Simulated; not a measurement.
# FePt3 (Pm-3m): equation of state, part 2 of 4

Aim: the bulk modulus of FePt3 (Pm-3m) from energies at several volumes around the relaxed one, with shape and atoms relaxed at each.

DFT PBE, scalar-relativistic, plane waves, PAW. The steps go on from the part before.

## (3) Volume × 1.020

Contents of input.yaml:

```yaml
crystal:
  lattice:
    - [0.0, 3.9344221215, 3.9344221215]
    - [0.0, -3.9344221215, 3.9344221215]
    - [3.9241047165, 0.0, 0.0]
  atoms:
    - { symbol: Fe, position: [0.0, 0.0, 0.0], spin: 3.64 }
    - { symbol: Pt, position: [0.5, 0.0, 0.0] }
    - { symbol: Pt, position: [0.2500000026, 0.2500000026, 0.5] }
    - { symbol: Pt, position: [0.2500000026, -0.2500000026, 0.5] }
    - { symbol: Fe, position: [0.5, 0.5, 0.0], spin: -3.64 }
    - { symbol: Pt, position: [1.0, 0.5, 0.0] }
    - { symbol: Pt, position: [0.7499999974, 0.7499999974, 0.5] }
    - { symbol: Pt, position: [0.7499999974, 0.2500000026, 0.5] }
basis:
  ecutwfc: 420
  ecutrho_ratio: 4
kpoints:
  mp_grid: { grid: [8, 8, 10] }
hamiltonian:
  xc: pbe
scf:
  occupations: { method: gaussian, width: 0.05 }
output:
  forces: true
  stress: true
  eigenvalues: true
  populations: true
magnetization:
  spin_polarized: true
relax:
  f_tol: 0.01
  max_steps: 40
  cell: { stress_tol: 0.1, fix: [volume] }
```

Launch:

```bash
> dft run input.yaml --threads 4 --pin off --max-ram 10240MiB --backend cpu --events-out ev --progress --plain --runs-dir out
```

The log of the run:

```text
Warning: RAYON_NUM_THREADS=4 ignored (pool sized by the plan → 4); use --threads N
Engine: dft, aarch64-unknown-linux-gnu
Pseudopotentials: kind: paw
Pseudopotential: Fe, paw, valence charge 16, recommended cutoff 420 eV (normal), Fe.paw
Pseudopotential: Pt, paw, valence charge 18, recommended cutoff 420 eV (normal), Pt.paw
Functional definition: PBE
  parameter kappa = 0.804
  parameter beta = 0.06672455060314922
  exchange = pbe_x(kappa = kappa, mu = beta*pi^2/3)
  correlation = pbe_c(beta = beta)
Crystal: 8 atoms, lattice volume = 121.488 Å³
Basis set: ecut = 420 eV, 2393 PW (Γ), exchange–correlation on 80×80×54 points (8 copies of the dense FFT grid, shifted against one another)
Bands: 89, of which v1, the nominal top of the filled ones, is band 70 counted from 1 (69 counted from 0)
Symmetry: 16 space group operations
Space group: P4/mmm (ITA 123), of the structure as read, at distance tolerance 5.0e-5 Å
Magnetic group: BNS 123.349 (UNI 1009), of the structure as read, at distance tolerance 5.0e-5 Å
k-points: 90 of 640
Non-local potential: Fe, projectors of the file, l = 0: 3, l = 1: 2, l = 2: 3, l = 3: 1
Non-local potential: Pt, projectors of the file, l = 0: 3, l = 1: 2, l = 2: 2, l = 3: 1
PAW form: soft (Blöchl's): semilocal exchange-correlation on the pseudo side does not see the compensation charge
PAW one-centre angular grid: Fe, 590 points (default); XC on 64 Gauss nodes
PAW one-centre angular grid: Pt, 590 points (default); XC on 64 Gauss nodes
Initial density: superposition of atomic densities (chi_scale 0.1, normalization cell)
Starting moments: Σ|m| = 7.28 μB on 2 of 8 sites
Starting magnetic order: antiferromagnet; a translation exchanges its spin sublattices: spin-degenerate at every k-point
Initial wavefunctions: pseudopotential atomic-orbital guess
Functional: x = pbe(κ = 0.804, μ = 0.2195149727645171), c = pbe(β = 0.06672455060314922)
WARN: the translation (0.5, 0.5, 0) carries every atom to within crystal.symmetry.tolerance of an atom of its element with the starting moment reversed, but both spin channels are solved: site 2 translated lies 7.35e-9 (fractional; 4.09e-8 Å) from site 6 (counted from 0 in this solve's list of atoms, which can differ from the deck's where the deck declares a space group, asks for a supercell or sets defects), and one channel is solved only where every such distance is under 5.68e-14 (fractional). A two-channel solve makes about twice the Hamiltonian applications of a one-channel solve. Where the deck types every atom, coordinates typed digit for digit as the partner's plus the translation, between 0 and 1 (0.2553 and 0.7553), lie under that distance; relaxed ones, or ones converted from Cartesian, may not. crystal.symmetry.spin_inversion_symmetry: false solves both channels without this notice (see the input reference for what else it changes)
SCF iter   1: F=—  HF=-84102.919658 eV  |F-HF|=—  |Δ(HF+E_count)|=         —  Δρ=4.93e-2 (↑4.93e-2 ↓4.93e-2)  dr2=1.33e1  dr2_m=7.93e-2  M=0.000 μB ∫|m|=7.097 μB  β_m=0.30  ethr=3.10e-3  ⟨swp⟩=4.8  Hψ=49731  notcnv=0  defer=537
Mixer restart at iter 1: flushing history
preconditioner: auto → Kerker (q_TF=auto, 2.794 Å⁻¹)  [metal: Δε(μ)=0.010 eV  Ē_g=8.471 eV  σ=0.050 eV  W_gap=0.12  n_scr=46 (ndim 8)  ℏωp=29.4 eV  f_vac=0.000  D(μ)=5.62/eV (n_scr^D=46)]
spin=Collinear: Kerker preconditioning applied to the charge; magnetization (m = ρ↑ − ρ↓) channel mixes plain (no charge-response kernel on spin).
SCF iter   2: F=—  HF=-84101.556921 eV  |F-HF|=—  |Δ(HF+E_count)|=    1.36e0  Δρ=3.11e-2 (↑3.11e-2 ↓3.11e-2)  dr2=5.11e0  dr2_m=4.11e-2  M=0.000 μB ∫|m|=7.143 μB  β_m=0.53  ethr=3.10e-3  ⟨swp⟩=2.0  Hψ=19830  notcnv=0  defer=2058
SCF iter   3: F=—  HF=-84100.726078 eV  |F-HF|=—  |Δ(HF+E_count)|=   8.31e-1  Δρ=6.19e-3 (↑6.19e-3 ↓6.19e-3)  dr2=1.10e-1  dr2_m=3.50e-3  M=0.000 μB ∫|m|=7.182 μB  β_m=0.62  ethr=3.10e-3  ⟨swp⟩=2.0  Hψ=23824  notcnv=0  defer=2054
SCF iter   4: F=—  HF=-84100.753345 eV  |F-HF|=—  |Δ(HF+E_count)|=         —  Δρ=3.41e-3 (↑3.41e-3 ↓3.41e-3)  dr2=2.69e-2  dr2_m=4.19e-4  M=0.000 μB ∫|m|=7.221 μB  β_m=0.62  ethr=7.88e-5  ⟨swp⟩=2.1  Hψ=27410  notcnv=0  defer=2004
Mixer restart at iter 4: flushing history
SCF iter   5: F=—  HF=-84100.753567 eV  |F-HF|=—  |Δ(HF+E_count)|=   2.23e-4  Δρ=1.84e-3 (↑1.84e-3 ↓1.84e-3)  dr2=1.68e-2  dr2_m=1.90e-4  M=-0.000 μB ∫|m|=7.200 μB  β_m=0.61  ethr=1.92e-5  ⟨swp⟩=2.0  Hψ=28586  notcnv=0  defer=2004
SCF iter   6: F=—  HF=-84100.752054 eV  |F-HF|=—  |Δ(HF+E_count)|=   1.51e-3  Δρ=1.15e-3 (↑1.15e-3 ↓1.15e-3)  dr2=3.35e-3  dr2_m=1.77e-4  M=0.000 μB ∫|m|=7.227 μB  β_m=0.69  ethr=1.20e-5  ⟨swp⟩=2.0  Hψ=28590  notcnv=0  defer=2004
SCF iter   7: F=—  HF=-84100.752055 eV  |F-HF|=—  |Δ(HF+E_count)|=   9.90e-7  Δρ=7.12e-4 (↑7.12e-4 ↓7.12e-4)  dr2=1.14e-3  dr2_m=1.64e-4  M=0.000 μB ∫|m|=7.239 μB  β_m=0.84  ethr=2.39e-6  ⟨swp⟩=2.2  Hψ=20713  notcnv=0  defer=2004
SCF iter   8: F=—  HF=-84100.752208 eV  |F-HF|=—  |Δ(HF+E_count)|=   1.53e-4  Δρ=3.08e-4 (↑3.08e-4 ↓3.08e-4)  dr2=3.96e-4  dr2_m=6.55e-6  M=-0.000 μB ∫|m|=7.246 μB  β_m=0.79  ethr=8.16e-7  ⟨swp⟩=2.1  Hψ=21334  notcnv=0  defer=2004
[... 3 lines left out ...]
SCF iter  12: F=—  HF=-84100.752092 eV  |F-HF|=—  |Δ(HF+E_count)|=   2.74e-8  Δρ=4.50e-6 (↑4.50e-6 ↓3.54e-6)  dr2=7.56e-8  dr2_m=1.39e-9  M=-0.000 μB ∫|m|=7.243 μB  β_m=0.96  ethr=2.65e-10  ⟨swp⟩=2.2  Hψ=24240  notcnv=0  defer=2004
SCF iter  13: F=—  HF=-84100.752092 eV  |F-HF|=—  |Δ(HF+E_count)|=   2.71e-9  Δρ=2.25e-6 (↑2.25e-6 ↓2.17e-6)  dr2=1.71e-8  dr2_m=1.85e-10  M=0.000 μB ∫|m|=7.243 μB  β_m=0.81  ethr=5.40e-11  ⟨swp⟩=2.0  Hψ=24933  notcnv=0  defer=2004
SCF iter  14: F=-84100.752092 eV  HF=-84100.752092 eV  |F-HF|=2.84e-8  |Δ(HF+E_count)|=   1.11e-9  Δρ=3.63e-6 (↑9.29e-7 ↓3.63e-6)  dr2=2.96e-8  dr2_m=2.54e-9  M=-0.000 μB ∫|m|=7.243 μB  ethr=1.22e-11  ⟨swp⟩=6.8  Hψ=66665  notcnv=0
SCF 1 converged in 14 iterations: F = -84100.752092 eV  dr2 = 2.96e-8
relax step   1: F+E_penalty+E_count = -84100.75209244 eV  Δ(F+E_penalty+E_count) = +0.000e0 eV  max|allowed force component| = 1.612e-5 eV/Å  Δτ_max = 0.0000 Å  P = -4.269 GPa  Ω = 121.488 Å³  fix = [volume]  reactions: volume -4.269 GPa  (14 SCF iters, dr2 threshold 1.00e-7 eV, accepted)
Initial density: handed on by an earlier stage of this run
Starting moments: Σ|m| = 7.28 μB on 2 of 8 sites; this step starts from the density that it was given
Initial wavefunctions: pseudopotential atomic-orbital guess (no wavefunctions were taken with the density)
the translation (0.5, 0.5, 0) carries every atom to within crystal.symmetry.tolerance of an atom of its element with the starting moment reversed, but both spin channels are solved: site 2 translated lies 7.35e-9 (fractional; 4.09e-8 Å) from site 6 (counted from 0 in this solve's list of atoms, which can differ from the deck's where the deck declares a space group, asks for a supercell or sets defects), and one channel is solved only where every such distance is under 5.68e-14 (fractional). A two-channel solve makes about twice the Hamiltonian applications of a one-channel solve. Where the deck types every atom, coordinates typed digit for digit as the partner's plus the translation, between 0 and 1 (0.2553 and 0.7553), lie under that distance; relaxed ones, or ones converted from Cartesian, may not. crystal.symmetry.spin_inversion_symmetry: false solves both channels without this notice (see the input reference for what else it changes)
iter 1 solved again at ethr=1.33e-8 eV; its pass at ethr=3.10e-3 eV (dr2=1.86e-5 eV) is discarded
SCF iter   1: F=—  HF=-84100.752094 eV  |F-HF|=—  |Δ(HF+E_count)|=         —  Δρ=6.92e-7 (↑5.29e-7 ↓6.92e-7)  dr2=1.06e-9  dr2_m=6.66e-11  M=0.000 μB ∫|m|=7.243 μB  β_m=0.65  ethr=1.33e-8  ⟨swp⟩=3.9  Hψ=100329  notcnv=0
preconditioner: auto → Kerker (q_TF=auto, 2.450 Å⁻¹)  [metal: Δε(μ)=0.007 eV  Ē_g=8.634 eV  σ=0.050 eV  W_gap=0.08  n_scr=30 (ndim 8)  ℏωp=29.4 eV  f_vac=0.000  D(μ)=7.16/eV (n_scr^D=68)]
spin=Collinear: Kerker preconditioning applied to the charge; magnetization (m = ρ↑ − ρ↓) channel mixes plain (no charge-response kernel on spin).
SCF iter   2: F=—  HF=-84100.752092 eV  |F-HF|=—  |Δ(HF+E_count)|=   1.23e-6  Δρ=5.67e-7 (↑5.67e-7 ↓2.93e-7)  dr2=5.38e-10  dr2_m=5.08e-11  M=0.000 μB ∫|m|=7.243 μB  β_m=0.40  ethr=1.00e-12  ⟨swp⟩=3.0  Hψ=35576  notcnv=0
SCF iter   3: F=—  HF=-84100.752092 eV  |F-HF|=—  |Δ(HF+E_count)|=  1.89e-10  Δρ=2.41e-7 (↑2.41e-7 ↓2.36e-7)  dr2=2.19e-10  dr2_m=2.02e-11  M=0.000 μB ∫|m|=7.243 μB  β_m=0.70  ethr=1.00e-12  ⟨swp⟩=2.0  Hψ=23397  notcnv=0
SCF iter   4: F=—  HF=-84100.752092 eV  |F-HF|=—  |Δ(HF+E_count)|=  1.02e-10  Δρ=1.50e-7 (↑1.33e-7 ↓1.50e-7)  dr2=8.73e-11  dr2_m=4.37e-12  M=0.000 μB ∫|m|=7.243 μB  β_m=0.72  ethr=1.00e-12  ⟨swp⟩=1.0  Hψ=16028  notcnv=0
SCF iter   5: F=—  HF=-84100.752092 eV  |F-HF|=—  |Δ(HF+E_count)|=  2.91e-11  Δρ=5.09e-7 (↑7.49e-8 ↓5.09e-7)  dr2=5.59e-10  dr2_m=6.15e-11  M=-0.000 μB ∫|m|=7.243 μB  β_m=0.86  ethr=1.00e-12  ⟨swp⟩=1.0  Hψ=16020  notcnv=0
SCF iter   6: F=-84100.752092 eV  HF=-84100.752092 eV  |F-HF|=7.28e-11  |Δ(HF+E_count)|=  5.82e-11  Δρ=1.97e-7 (↑1.68e-7 ↓1.97e-7)  dr2=1.18e-10  dr2_m=1.79e-11  M=0.000 μB ∫|m|=7.243 μB  ethr=1.00e-12  ⟨swp⟩=2.0  Hψ=39369  notcnv=0
SCF 2 converged in 6 iterations: F = -84100.752092 eV  dr2 = 1.18e-10
relax step   2: F+E_penalty+E_count = -84100.75209246 eV  Δ(F+E_penalty+E_count) = -2.680e-8 eV  max|allowed force component| = 3.425e-7 eV/Å  Δτ_max = 0.0000 Å  P = -4.269 GPa  Ω = 121.488 Å³  fix = [volume]  reactions: volume -4.269 GPa  stress off target by 1.76e-2 GPa on what of the cell is left free  SCF on the basis re-selected at this cell (its energy is not comparable with the rows above)  (6 SCF iters)
basis re-selected at this cell: Δ(F+E_penalty+E_count) = -2.680e-8 eV, ΔP = +0.000 GPa vs the last step (what re-selecting the basis moved, of the pressure what is left beyond the Pulay correction that the steps carried, after the strain that the cell walked since its last selection, with what the two solves' SCF thresholds leave and, on support functions, any second-order correction that the steps lacked; it is no measure of the basis error at this ecutwfc). This SCF's stress stands 1.76e-2 GPa from its target on what of the cell is left free (relax.cell.stress_tol is 1.00e-1 GPa) and its largest allowed force component is 3.42e-7 eV/Å (relax.f_tol is 1.00e-2 eV/Å): within both
SCF converged after 6 iterations
Magnetization: 0.0000 μB (70.0000 up, 70.0000 down)
Absolute magnetization: 7.2517 μB (∫|ρ↑−ρ↓|, with the PAW one-centre terms)
Spin contamination: 4.1634 ħ² per cell (⟨S²⟩ above its minimum at these occupations)
Per-site moments (μB) at R_I (Å): [(3.3417542611837088, 1.146094627294172), (-2.946831084068414e-8, 1.1460946213188312), (-2.6870049927831765e-8, 1.14609461534349), (-2.68700500434827e-8, 1.1460946153434903), (-3.3417540265441454, 1.14609461534349), (-2.946830995642706e-8, 1.1460946213188314), (-2.687005007140267e-8, 1.1460946153434903), (-2.6870049975815553e-8, 1.1460946153434903)]
Free energy (F): -84100.752092 eV
Harris-Foulkes:  -84100.752092 eV  (|F-HF|=7.28e-11)
Internal energy: -84100.743145 eV  (E = F + TS)
E sigma→0 (E₀):  -84100.747619 eV
Entropy (-TS):   -0.008948 eV (-1.118 meV/atom)
Fermi energy:    20.801237 eV
--- Per-component energies (eV) ---
  E_band       = -1423.616777
  E_kinetic    = 4505.482481
  E_local      = -13655.447707  (includes V_loc(G=0)·N_el)
  E_nonlocal   = 1644.641095
  E_hartree    = 5264.896242
  E_xc         = -1801.810865
  E_vxc        = -2114.309539  (∫ρ·V_xc dr)
  E_paw        = -59459.986973  (= ΣΔE_a)
  E_vpaw       = -2333.778588  (= ΣTr[D̂ρ^β])
  E_aug_tail   = 0.002911  (compensation charges beyond the density's cutoff)
  E_ewald      = -20598.520327
  E_smearing   = -0.008948  (= −TS)
  E_closure    = 0.000000  (closes the sum)
  Σ components = -84100.752092   (vs F -84100.752092, Δ=0.00e0)
--- Forces (eV/Å), atoms counted from 1 ---
  atom   1  Fe     0.00000000    -0.00000000     0.00000000
  atom   2  Pt     0.00000000    -0.00000000    -0.00000000
  atom   3  Pt     0.00000000    -0.00000000    -0.00000034
  atom   4  Pt     0.00000000    -0.00000034    -0.00000000
  atom   5  Fe     0.00000000     0.00000000    -0.00000000
  atom   6  Pt     0.00000000     0.00000000     0.00000000
  atom   7  Pt     0.00000000     0.00000000     0.00000034
  atom   8  Pt     0.00000000     0.00000034     0.00000000
  max |Σ_I F_I| component: 5.29e-23 eV/Å
--- Stress (GPa, compression-positive) ---
       -4.286785       0.000000      -0.000000
        0.000000      -4.260401      -0.000000
        0.000000       0.000000      -4.260401
  P = ⅓ Tr σ = -4.2692 GPa (-42.692 kbar)
--- Band table (eV; the first three rows and the last of 180) ---
  k-point 0 ↑: bands = ["-77.6589", "-77.6452", "-77.6452", "-77.6347", "-77.5847", "-77.5817", "-68.8284", "-65.0278", "-34.8732", "-34.8732", "-34.8143", "-32.0178", "-32.0178", "-32.0146", "-32.0097", "-31.9753", "-31.8497", "-31.8497", "-31.8335", "-31.8271", "-31.8110", "-31.8110", "-31.7782", "-31.7782", "-31.7540", "-31.7152", "-31.6980", "-31.6978", "-31.6978", "-31.1272", "-31.1264", "-31.1264", "11.1989", "14.0215", "14.6896", "14.6943", "14.8577", "14.8690", "14.8690", "15.0754", "15.0754", "15.7981", "15.9486", "16.2573", "16.3165", "16.6672", "16.6672", "16.8333", "16.8333", "16.9023", "17.5602", "17.6188", "17.6188", "17.9279", "18.0028", "18.3311", "18.3311", "18.3831", "19.0649", "19.0649", "19.1237", "19.2588", "19.6596", "19.8009", "20.1693", "20.6346", "20.8756", "21.3156", "21.3553", "21.3553", "21.4588", "21.5622", "21.5622", "22.3745", "22.4677", "22.4677", "22.5201", "22.6481", "22.6481", "22.6522", "28.8819", "28.9347", "30.2026", "31.1294", "31.3690", "31.4433", "31.4433", "31.5941", "31.7173"]
  k-point 1 ↑: bands = ["-77.6586", "-77.6452", "-77.6452", "-77.6347", "-77.5847", "-77.5820", "-68.8284", "-65.0278", "-34.8732", "-34.8732", "-34.8144", "-32.0310", "-32.0140", "-32.0140", "-32.0026", "-31.9756", "-31.8727", "-31.8727", "-31.8274", "-31.8169", "-31.8014", "-31.8014", "-31.7651", "-31.7651", "-31.7540", "-31.7152", "-31.7057", "-31.7013", "-31.7013", "-31.1272", "-31.1264", "-31.1264", "11.3261", "14.1030", "14.7224", "14.7927", "14.8927", "14.8927", "14.8957", "14.9949", "14.9949", "15.3681", "15.4640", "16.7043", "16.7043", "16.7577", "16.8793", "16.9177", "17.0328", "17.0328", "17.5840", "17.6124", "17.6124", "17.9167", "17.9600", "18.0963", "18.2876", "18.2876", "19.1275", "19.1275", "19.2667", "19.4536", "19.5755", "19.8313", "20.1805", "20.5616", "20.7366", "20.7366", "20.7626", "21.3159", "21.4409", "21.4409", "21.4640", "21.9047", "22.3619", "22.5958", "22.5977", "22.5977", "23.2621", "23.2621", "28.8136", "29.1054", "29.8749", "29.8749", "30.0547", "30.3458", "30.8047", "31.6718", "31.6718"]
  k-point 2 ↑: bands = ["-77.6578", "-77.6452", "-77.6452", "-77.6347", "-77.5847", "-77.5827", "-68.8284", "-65.0278", "-34.8733", "-34.8733", "-34.8147", "-32.0654", "-32.0036", "-32.0036", "-31.9830", "-31.9753", "-31.9069", "-31.9069", "-31.8281", "-31.7965", "-31.7965", "-31.7823", "-31.7539", "-31.7390", "-31.7390", "-31.7279", "-31.7151", "-31.7090", "-31.7090", "-31.1270", "-31.1264", "-31.1264", "11.6985", "14.3271", "14.6659", "14.6659", "14.8019", "14.8646", "14.8795", "15.0731", "15.0987", "15.1699", "15.1699", "16.8201", "16.8201", "16.9127", "17.3180", "17.4189", "17.4189", "17.4933", "17.6178", "17.6178", "17.6823", "17.7765", "17.8601", "18.0495", "18.2650", "18.2650", "19.1170", "19.1170", "19.3003", "19.3151", "19.8683", "19.9827", "19.9908", "19.9908", "20.2158", "20.3820", "20.4418", "20.6228", "21.2802", "21.2802", "21.3167", "21.4908", "22.3126", "22.4077", "22.4345", "22.4345", "24.4839", "24.4839", "28.2253", "28.2253", "28.6297", "28.6848", "28.7378", "29.2276", "31.4435", "31.4435", "31.8580"]
  k-point 89 ↓: bands = ["-77.6452", "-77.6452", "-77.6452", "-77.6452", "-77.5847", "-77.5847", "-68.8284", "-65.0278", "-34.8722", "-34.8722", "-34.8155", "-31.9944", "-31.9944", "-31.9662", "-31.9460", "-31.8823", "-31.8823", "-31.8560", "-31.8560", "-31.8547", "-31.8439", "-31.8431", "-31.8431", "-31.8122", "-31.7582", "-31.7254", "-31.7254", "-31.6998", "-31.6662", "-31.1331", "-31.1331", "-31.1252", "15.0833", "15.0833", "15.0863", "15.0914", "15.6942", "15.8474", "15.8963", "15.8963", "16.2646", "16.2646", "16.3166", "16.3231", "16.6252", "16.6681", "16.6704", "16.6998", "16.6998", "16.7002", "16.7002", "17.0244", "17.2088", "17.3399", "17.3399", "17.4192", "18.3337", "18.3400", "18.3424", "18.3424", "18.3801", "18.3801", "18.4317", "19.1550", "19.1607", "19.2707", "19.2707", "19.2969", "19.2969", "19.5263", "20.3462", "20.7841", "22.1415", "22.1415", "22.3689", "22.6723", "22.6833", "22.6833", "22.7017", "22.7594", "30.7533", "31.1567", "31.2916", "31.2916", "31.3748", "31.4856", "31.4856", "31.6237", "31.7685"]
--- Relaxed structure (1 steps of the walk, 1 accepted, 1 SCFs on fresh bases) ---
  F+E_penalty+E_count = -84100.75209246 eV   max|allowed force component| = 3.425e-7 eV/Å   (the final SCF, on the basis selected at the relaxed cell)
  cell:  # Å, volume = 121.4878 Å³
    - [0.0, 3.9344221215, 3.9344221215]
    - [0.0, -3.9344221215, 3.9344221215]
    - [3.9241047165, 0.0, 0.0]
  atoms:
    - { symbol: Fe, position: [0.0, 0.0, 0.0] }
    - { symbol: Pt, position: [0.49999999999999994, 0.0, 0.0] }
    - { symbol: Pt, position: [0.2500000026, 0.2500000026, 0.5] }
    - { symbol: Pt, position: [0.2500000026, -0.2500000026, 0.5] }
    - { symbol: Fe, position: [0.49999999999999994, 0.49999999999999994, 0.0] }
    - { symbol: Pt, position: [1.0, 0.5, 0.0] }
    - { symbol: Pt, position: [0.7499999974, 0.7499999974, 0.5] }
    - { symbol: Pt, position: [0.7499999974, 0.25000000259999994, 0.5] }
--- Löwdin populations: 8 sites ---
  site symbol       q [e]    m [muB]
     0     Fe     15.4159     3.3305
     1     Pt     17.9700    -0.0000
     2     Pt     17.9637    -0.0000
     3     Pt     17.9637    -0.0000
     4     Fe     15.4159    -3.3305
     5     Pt     17.9700    -0.0000
     6     Pt     17.9637    -0.0000
     7     Pt     17.9637    -0.0000
  spilling = 0.009810 (of n_electrons = 140.000000)
```

Wall time 1.7 min (4 threads of Arm Neoverse V1, shared host); peak memory 1.5 GiB.

The steps of the relaxation:

| step | energy from step 1 (meV/atom) | largest force component (eV/Å) | pressure (GPa) | volume (Å³/atom) |
| --- | --- | --- | --- | --- |
| 1 | 0.0 | 0.000 | -4.27 | 15.186 |
| 2 | 0.0 | 0.000 | -4.27 | 15.186 |

Step 1 is the start. Step 2 repeats the geometry before it on a plane-wave basis chosen anew for the final cell, which leaves the energy as it was.

In short: volume 15.186 Å³/atom, pressure -4.27 GPa, a metal on this mesh, moments in the atoms' spheres Fe 3.34, -3.34 μB.

[end of part 2 of 4]
